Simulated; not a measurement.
# CH₇NO₂Zr: one molecule under many settings, part 2 of 2

Gaussian basis; the settings change from run to run. Earlier steps stand in the parts before.

## 7. wPBEh/def2-TZVPD

Options: unrestricted orbitals, atoms shaken by 0.08 Å.

in.yaml reads:

```yaml
crystal:
  periodic: [false, false, false]
  atoms:
    - {symbol: C, position_ang: [-1.494834, 0.056551, 1.185671]}
    - {symbol: Zr, position_ang: [0.329048, -0.141518, -0.457223]}
    - {symbol: N, position_ang: [1.414675, 1.529448, -0.168369]}
    - {symbol: O, position_ang: [1.228783, -1.907941, 0.104402]}
    - {symbol: O, position_ang: [-0.719230, -0.089227, -2.025381]}
    - {symbol: H, position_ang: [-1.818449, 0.798284, 1.111100]}
    - {symbol: H, position_ang: [-2.122343, -0.765242, 1.052472]}
    - {symbol: H, position_ang: [-1.038688, -0.229723, 2.059579]}
    - {symbol: H, position_ang: [1.465666, 2.227473, -0.559357]}
    - {symbol: H, position_ang: [2.272098, 1.361000, 0.501581]}
    - {symbol: H, position_ang: [1.513366, -2.671248, 0.032583]}
    - {symbol: H, position_ang: [-1.098233, -0.232324, -2.887681]}
basis:
  gaussian: {orbitals: def2-TZVPD}
magnetization: {spin_polarized: true, initial_magnetization: 0}
hamiltonian: {xc: {name: wPBEh}}
```

On the command line:

```
dft run in.yaml --threads 2 --pin off --events-out ev --progress --plain --max-ram 22528MiB --backend cpu
```

Output, shortened:

```text
Functional definition: wPBEh
  name "wPBEh"
  cite "Heyd, Scuseria & Ernzerhof, J. Chem. Phys. 118, 8207 (2003) doi:10.1063/1.1564060"
  cite "Krukau, Vydrov, Izmaylov & Scuseria, J. Chem. Phys. 125, 224106 (2006) doi:10.1063/1.2404663"
  cite "Heyd & Scuseria, J. Chem. Phys. 120, 7274 (2004) doi:10.1063/1.1668634"
  cite "Ernzerhof & Perdew, J. Chem. Phys. 109, 3313 (1998) doi:10.1063/1.476928"
  cite "Perdew, Burke & Ernzerhof, Phys. Rev. Lett. 77, 3865 (1996) doi:10.1103/PhysRevLett.77.3865"
  parent pbe
[...]
1477 factors; their error is unknown
202 factors; integrals over basis functions are off by at most 3.2e-7 eV
[...]
mean field -8010.73512454 eV, -294.3890859557 hartree, gradient 1.5e-5 eV, S^2 0.000000; 0 other end points of the search recorded, 0 dependent functions left out
reference -8010.73519898 eV, -294.3890886912 hartree; 24, 24 occupied and 233, 233 virtual orbitals, 1477 factors
Total energy: -8010.73519898 eV, -294.3890886912 hartree
```

Run time: 19 s. Hardware: 2 threads of AMD EPYC 7R13, shared host; peak memory 1 GiB.

⟨S²⟩ 0.000.

## 8. BHLYP/def2-SVPD

Set apart from the defaults: atoms shaken by 0.08 Å, D3(BJ) dispersion, high accuracy.

in.yaml reads:

```yaml
crystal:
  periodic: [false, false, false]
  atoms:
    - {symbol: C, position_ang: [-1.403390, -0.001471, 1.164167]}
    - {symbol: Zr, position_ang: [0.264744, -0.215754, -0.354293]}
    - {symbol: N, position_ang: [1.467233, 1.473807, -0.174945]}
    - {symbol: O, position_ang: [1.250975, -1.909976, -0.004128]}
    - {symbol: O, position_ang: [-0.833710, -0.102832, -2.145441]}
    - {symbol: H, position_ang: [-1.991211, 0.998164, 1.043652]}
    - {symbol: H, position_ang: [-2.068811, -0.769824, 0.964825]}
    - {symbol: H, position_ang: [-0.838991, -0.085731, 2.107076]}
    - {symbol: H, position_ang: [1.541683, 2.394420, -0.611215]}
    - {symbol: H, position_ang: [2.200527, 1.278134, 0.423671]}
    - {symbol: H, position_ang: [1.499903, -2.720093, -0.042633]}
    - {symbol: H, position_ang: [-1.028570, -0.078450, -2.933235]}
basis:
  gaussian: {orbitals: def2-SVPD}
hamiltonian: {xc: {name: BHLYP}, dispersion: d3bj}
accuracy: high
output: {forces: true}
```

Same command.

Output, shortened:

```text
Functional definition: BHLYP
  name "BHLYP"
  cite "Becke, J. Chem. Phys. 98, 1372 (1993) doi:10.1063/1.464304"
  cite "Becke, Phys. Rev. A 38, 3098 (1988) doi:10.1103/PhysRevA.38.3098"
  cite "Lee, Yang & Parr, Phys. Rev. B 37, 785 (1988) doi:10.1103/PhysRevB.37.785"
[...]
3568 factors; integrals over basis functions are off by at most 3.2e-9 eV
[...]
mean field -8007.56006449 eV, -294.2724046507 hartree, gradient 2.7e-8 eV, S^2 0.000000; 0 other end points of the search recorded, 0 dependent functions left out
[...]
reference -8007.56010293 eV, -294.2724060633 hartree; 24, 24 occupied and 152, 152 virtual orbitals, 3568 factors
Total energy: -8007.90661744 eV, -294.2851402369 hartree
Atom 0 at    -1.403390    -0.001471     1.164167 Å, force     1.538502     3.264404    -0.672917 eV/Å
Atom 1 at     0.264744    -0.215754    -0.354293 Å, force    -1.344911     0.269518    -2.869434 eV/Å
Atom 2 at     1.467233     1.473807    -0.174945 Å, force    -2.339662    -0.367670    -1.545657 eV/Å
Atom 3 at     1.250975    -1.909976    -0.004128 Å, force    -3.142227     9.148865     0.306794 eV/Å
Atom 4 at    -0.833710    -0.102832    -2.145441 Å, force     4.815939    -0.567116    15.313757 eV/Å
Atom 5 at    -1.991211     0.998164     1.043652 Å, force     1.270853    -1.667605     0.489310 eV/Å
Atom 6 at    -2.068811    -0.769824     0.964825 Å, force    -1.457557    -1.905415     0.046413 eV/Å
Atom 7 at    -0.838991    -0.085731     2.107076 Å, force    -0.765764     0.060420     0.116198 eV/Å
Atom 8 at     1.541683     2.394420    -0.611215 Å, force    -0.031636    -0.755363     0.426041 eV/Å
Atom 9 at     2.200527     1.278134     0.423671 Å, force     2.068174     0.073829     1.366967 eV/Å
Atom 10 at     1.499903    -2.720093    -0.042633 Å, force     2.485630    -7.908380    -0.332145 eV/Å
Atom 11 at    -1.028570    -0.078450    -2.933235 Å, force    -3.097342     0.354512   -12.645326 eV/Å
Dipole moment:     0.360981    -0.072226    -0.052032 e Å
```

It took 29 s on 2 threads of AMD EPYC 7R13, shared host; peak memory 1.1 GiB.

Largest force 16.063 eV/Å, dipole 1.79 D.

## 9. wB97X-V/def2-TZVP

Options: multiplicity 3, coordinates scaled by 0.96, high accuracy.

in.yaml reads:

```yaml
crystal:
  periodic: [false, false, false]
  atoms:
    - {symbol: C, position_ang: [-1.312700, -0.039554, 1.117579]}
    - {symbol: Zr, position_ang: [0.224671, -0.203959, -0.376746]}
    - {symbol: N, position_ang: [1.414203, 1.317906, -0.074562]}
    - {symbol: O, position_ang: [1.109793, -1.780969, 0.010862]}
    - {symbol: O, position_ang: [-0.651941, -0.006648, -1.993153]}
    - {symbol: H, position_ang: [-1.844693, 0.863037, 1.025259]}
    - {symbol: H, position_ang: [-2.006502, -0.827324, 1.034265]}
    - {symbol: H, position_ang: [-0.909981, -0.072125, 2.088596]}
    - {symbol: H, position_ang: [1.339886, 2.187222, -0.499369]}
    - {symbol: H, position_ang: [2.208332, 1.313818, 0.483153]}
    - {symbol: H, position_ang: [1.455788, -2.626860, 0.002304]}
    - {symbol: H, position_ang: [-1.026847, -0.124545, -2.818189]}
basis:
  gaussian: {orbitals: def2-TZVP}
magnetization: {spin_polarized: true, initial_magnetization: 2}
hamiltonian: {xc: {name: wB97X-V}}
accuracy: high
```

The command is unchanged.

Output, shortened:

```text
Functional definition: wB97X-V
  name "wB97X-V"
  cite "Mardirossian & Head-Gordon, Phys. Chem. Chem. Phys. 16, 9904 (2014) doi:10.1039/C3CP54374A"
  cite "Becke, J. Chem. Phys. 107, 8554 (1997) doi:10.1063/1.475007"
  cite "Vydrov & Van Voorhis, J. Chem. Phys. 133, 244103 (2010) doi:10.1063/1.3521275"
[...]
      + integral(e_c_pw_opposite_spin*poly(b97_u_opposite, cos0, cos1)) + vv10(b, c)
3777 factors; integrals over basis functions are off by at most 3.4e-8 eV
548 factors; integrals over basis functions are off by at most 2.2e-9 eV
[...]
mean field -8013.61851475 eV, -294.4950485914 hartree, gradient 7.9e-8 eV, S^2 2.004202; 6 other end points of the search recorded, 0 dependent functions left out
reference -8013.61851449 eV, -294.4950485819 hartree; 25, 23 occupied and 181, 183 virtual orbitals, 3777 factors
Total energy: -8013.61851449 eV, -294.4950485819 hartree
```

Run time: 6.6 min. Hardware: 2 threads of AMD EPYC 7R13, shared host; peak memory 2.5 GiB.

⟨S²⟩ 2.004.

## 10. SPW92/def2-mTZVPP

This run has high accuracy, the search for lower states set to off.

in.yaml reads:

```yaml
crystal:
  periodic: [false, false, false]
  atoms:
    - {symbol: C, position_ang: [-1.367395, -0.041202, 1.164145]}
    - {symbol: Zr, position_ang: [0.234032, -0.212457, -0.392444]}
    - {symbol: N, position_ang: [1.473128, 1.372819, -0.077669]}
    - {symbol: O, position_ang: [1.156034, -1.855176, 0.011314]}
    - {symbol: O, position_ang: [-0.679105, -0.006925, -2.076201]}
    - {symbol: H, position_ang: [-1.921555, 0.898997, 1.067978]}
    - {symbol: H, position_ang: [-2.090106, -0.861796, 1.077359]}
    - {symbol: H, position_ang: [-0.947897, -0.075130, 2.175621]}
    - {symbol: H, position_ang: [1.395715, 2.278356, -0.520176]}
    - {symbol: H, position_ang: [2.300346, 1.368560, 0.503285]}
    - {symbol: H, position_ang: [1.516446, -2.736312, 0.002400]}
    - {symbol: H, position_ang: [-1.069632, -0.129734, -2.935613]}
basis:
  gaussian: {orbitals: def2-mTZVPP}
hamiltonian: {xc: {name: SPW92}}
accuracy: high
scf: {lower_state_search: off}
output: {forces: true}
```

Same command.

Output, shortened:

```text
Functional definition: SPW92
  name "SPW92"
  cite "Dirac, Proc. Camb. Phil. Soc. 26, 376 (1930) doi:10.1017/S0305004100016108"
  cite "Slater, Phys. Rev. 81, 385 (1951) doi:10.1103/PhysRev.81.385"
  cite "Perdew & Wang, Phys. Rev. B 45, 13244 (1992) doi:10.1103/PhysRevB.45.13244"
[...]
3357 factors; integrals over basis functions are off by at most 2.7e-8 eV
[...]
mean field -7967.51596562 eV, -292.8008111602 hartree, gradient 7.8e-8 eV, S^2 0.000000; 0 other end points of the search recorded, 0 dependent functions left out
[...]
reference -7967.51597468 eV, -292.8008114934 hartree; 24, 24 occupied and 135, 135 virtual orbitals, 3357 factors
Total energy: -7967.51597468 eV, -292.8008114934 hartree
Atom 0 at    -1.367395    -0.041202     1.164145 Å, force     0.285597    -0.027809    -0.275366 eV/Å
[...]
Atom 4 at    -0.679105    -0.006925    -2.076201 Å, force     0.172356     0.232673     0.563258 eV/Å
Atom 5 at    -1.921555     0.898997     1.067978 Å, force    -0.132042     0.264552    -0.039535 eV/Å
Atom 6 at    -2.090106    -0.861796     1.077359 Å, force    -0.176009    -0.229848    -0.046298 eV/Å
Atom 7 at    -0.947897    -0.075130     2.175621 Å, force     0.134657    -0.004679     0.267956 eV/Å
Atom 8 at     1.395715     2.278356    -0.520176 Å, force    -0.073377     0.436548    -0.250445 eV/Å
Atom 9 at     2.300346     1.368560     0.503285 Å, force     0.409443    -0.049846     0.296602 eV/Å
Atom 10 at     1.516446    -2.736312     0.002400 Å, force     0.251979    -0.679621    -0.062856 eV/Å
Atom 11 at    -1.069632    -0.129734    -2.935613 Å, force    -0.274944    -0.149653    -0.661620 eV/Å
Dipole moment:     0.236963    -0.138392    -0.332638 e Å
Checks for a lower state left out: stability, starts, cluster_reference, orbital_swaps, neighbouring_geometries, increment
```

Run time: 10 s. Hardware: 2 threads of AMD EPYC 7R13, shared host.

Largest force 0.732 eV/Å, dipole 2.07 D.

## 11. The runs in one table

```
              level  charge  multiplicity               geometry  functions  energy (eV)     time
    B97/def2-mTZVPP       0             1                 shaken        159    -8020.142     76 s
  HSE06/def2-mTZVPP       0             1                relaxed        159    -8014.687    8.6 s
CAM-B3LYP/def2-TZVP       0             1                relaxed        206    -8020.028     18 s
      RPA/def2-SVPD       0             1                 shaken        176    -7992.173      8 s
 r2SCAN50/def2-TZVP       0             1  relaxed, point charge        206    -8016.657    8.1 s
   wPBEh/def2-TZVPD       0             1                 shaken        257    -8010.735     19 s
    BHLYP/def2-SVPD       0             1                 shaken        176    -8007.907     29 s
  wB97X-V/def2-TZVP       0             3                 scaled        206    -8013.619  6.6 min
  SPW92/def2-mTZVPP       0             1                relaxed        159    -7967.516     10 s
```

## 12. Summary of results

The summary covers parts 1 to 2.

| quantity | value |
| --- | --- |
| runs | 9 |
| quickest | RPA/def2-SVPD, 8 s |
| slowest | wB97X-V/def2-TZVP, 6.6 min |
| spread of total energies, same state and geometry | 52.5 eV |

What this shows: Run time spans a factor of 49, from RPA/def2-SVPD to wB97X-V/def2-TZVP. The jobs differ in tasks and options as well as level. The totals spread over 53 eV; they can't be compared across methods or bases. At the PBE0-D4/def2-TZVP geometry and in the same state, runs without warnings or point charges leave forces up to 0.73 eV/Å (SPW92/def2-mTZVPP), against 16.1 eV/Å where the atoms were moved.
